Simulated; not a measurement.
Program: an electronic-structure code.

Input file:

```yaml
accuracy: low
crystal:
  lattice:
    - [-3.044481, -5.273196, 0.0]
    - [4.566722, -2.636598, 0.0]
    - [0.0, 0.0, 5.945994]
  atoms:
    - { symbol: W, position: [0.73186422, 0.54047748, -0.01235569] }
    - { symbol: C, position: [0.49772169, 0.65841899, 0.31057848] }
    - { symbol: W, position: [0.77365848, 0.46705459, 0.51822302] }
    - { symbol: C, position: [0.45806257, 0.51580518, 0.77273907] }
    - { symbol: W, position: [0.52584173, -0.01436042, 0.02729111] }
    - { symbol: C, position: [0.24072885, 0.2237717, 0.29193361] }
    - { symbol: W, position: [0.50842779, 0.08441048, 0.50802991] }
    - { symbol: C, position: [0.17621079, 0.18032301, 0.67513451] }
    - { symbol: W, position: [0.26248998, 0.45832546, 0.02542449] }
    - { symbol: C, position: [-0.03787831, 0.58976761, 0.22950521] }
    - { symbol: W, position: [0.24689528, 0.5341954, 0.5126541] }
    - { symbol: C, position: [-0.06283203, 0.72914279, 0.72799186] }
    - { symbol: W, position: [-0.0008088, -0.02129648, -0.04011942] }
    - { symbol: C, position: [0.74077899, 0.17450522, 0.19841673] }
    - { symbol: W, position: [-0.03246703, -0.04378066, 0.46053134] }
    - { symbol: C, position: [0.74381721, 0.18467344, 0.79861577] }
basis:
  ecutwfc: 420.0
kpoints:
  mp_grid: { grid: [2, 2, 2] }
hamiltonian:
  xc: pbesol
  pseudopotentials: { kind: paw, paw: { folder: soft_1 } }
scf:
  occupations: { method: fermi_dirac, width: 0.36 }
  lower_state_search: "off"
  max_iter: 78
md:
  timestep: 0.75
  n_steps: 25
  ensemble: langevin
  temperature: 2520.0
  initial_velocities: maxwell_boltzmann
  seed: 292737
  nose_hoover: { tau: 200.0, chain_length: 3 }
```

Run as:

```bash
$ dft run input.yaml --threads 1 --pin off --max-ram 3072MiB --backend cpu --events-out ev --progress --plain --runs-dir out
```

Q: Does this input run?

A: The input was rejected before any iteration.

```
Error: YAML parse error: error: line 38 column 13: unknown variant `langevin`, expected one of nve, nve_milne, nvt_langevin, nvt_nose_hoover, npt_langevin
  --> <input>:38:13
   |
36 |   timestep: 0.75
37 |   n_steps: 25
38 |   ensemble: langevin
   |             ^ unknown variant `langevin`, expected one of nve, nve_milne, nvt_langevin, nvt_nose_hoover, npt_langevin
39 |   temperature: 2520.0
40 |   initial_velocities: maxwell_boltzmann
```

The PBEsol dynamics run behind this (16 atoms in its input) lasted 0.04 s of wall time on one thread of Arm Neoverse V1. The host was shared, and the program was a development build.
